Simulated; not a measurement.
## ScIr: convergence with k mesh

Input of the first run (k mesh 3 × 3 × 3); the others differ in this setting and in those tied to it:

File input.yaml:

```yaml
crystal:
  lattice:
    - [3.206, 0.0, 0.0]
    - [0.0, 3.206, 0.0]
    - [0.0, 0.0, 3.206]
  atoms:
    - { symbol: Ir, position: [0.0, 0.0, 0.0] }
    - { symbol: Sc, position: [0.5, 0.5, 0.5] }
hamiltonian:
  xc: pbesol
  pseudopotentials: { kind: paw_fr }
magnetization:
  noncollinear: true
  spin_orbit: true
kpoints:
  mp_grid: { grid: [3, 3, 3] }
scf:
  occupations: { method: gaussian, width: 0.05 }
output:
  forces: true
  stress: true
  eigenvalues: true
```

Potentials or basis: built-in PAW.

Command:

```bash
$ dft run input.yaml --threads 2 --pin off --max-ram 5632MiB --backend cpu --events-out ev --progress --plain --runs-dir out
```

Hardware: 2 threads of Intel(R) Xeon(R) Processor @ 2.50GHz (Skylake/Cascade Lake), on a shared host.

```tsv
k mesh	energy less the tightest run, at zero smearing (meV/atom)	pressure (GPa)	gap on the mesh (eV)	SCF cycles	CPU time (s)	peak memory (GiB)
3 × 3 × 3	-284.48	-4.93	1.833	10	5.1	0.44
4 × 4 × 4	184.93	-1.20	0.000	10	6.8	0.45
5 × 5 × 5	-88.12	-3.30	1.284	10	7.3	0.45
6 × 6 × 6	61.12	-2.57	0.000	10	22	0.49
7 × 7 × 7	-37.49	-2.89	0.755	11	11	0.47
9 × 9 × 9	-19.49	-2.76	0.391	11	16	0.5
11 × 11 × 11	-11.65	-2.72	0.176	10	23	0.53
14 × 14 × 14	0.00	-2.78	0.000	10	55	0.63
```

Against the tightest run, the pressure stays within 0.1 GPa from 9 × 9 × 9 on. Not settled before the last step: the energy (to 1 meV/atom), the gap on the mesh (to 0.01 eV). Meshes of other sizes hit other points, so gaps and Fermi surfaces needn't settle smoothly. The tightest run that finished is the yardstick and may itself not be fully converged.

Caveat, for the tightest run too: the PAW data sets come from PBE, with cores solved anew for the run's functional, which leaves a small shift of forces and pressure.
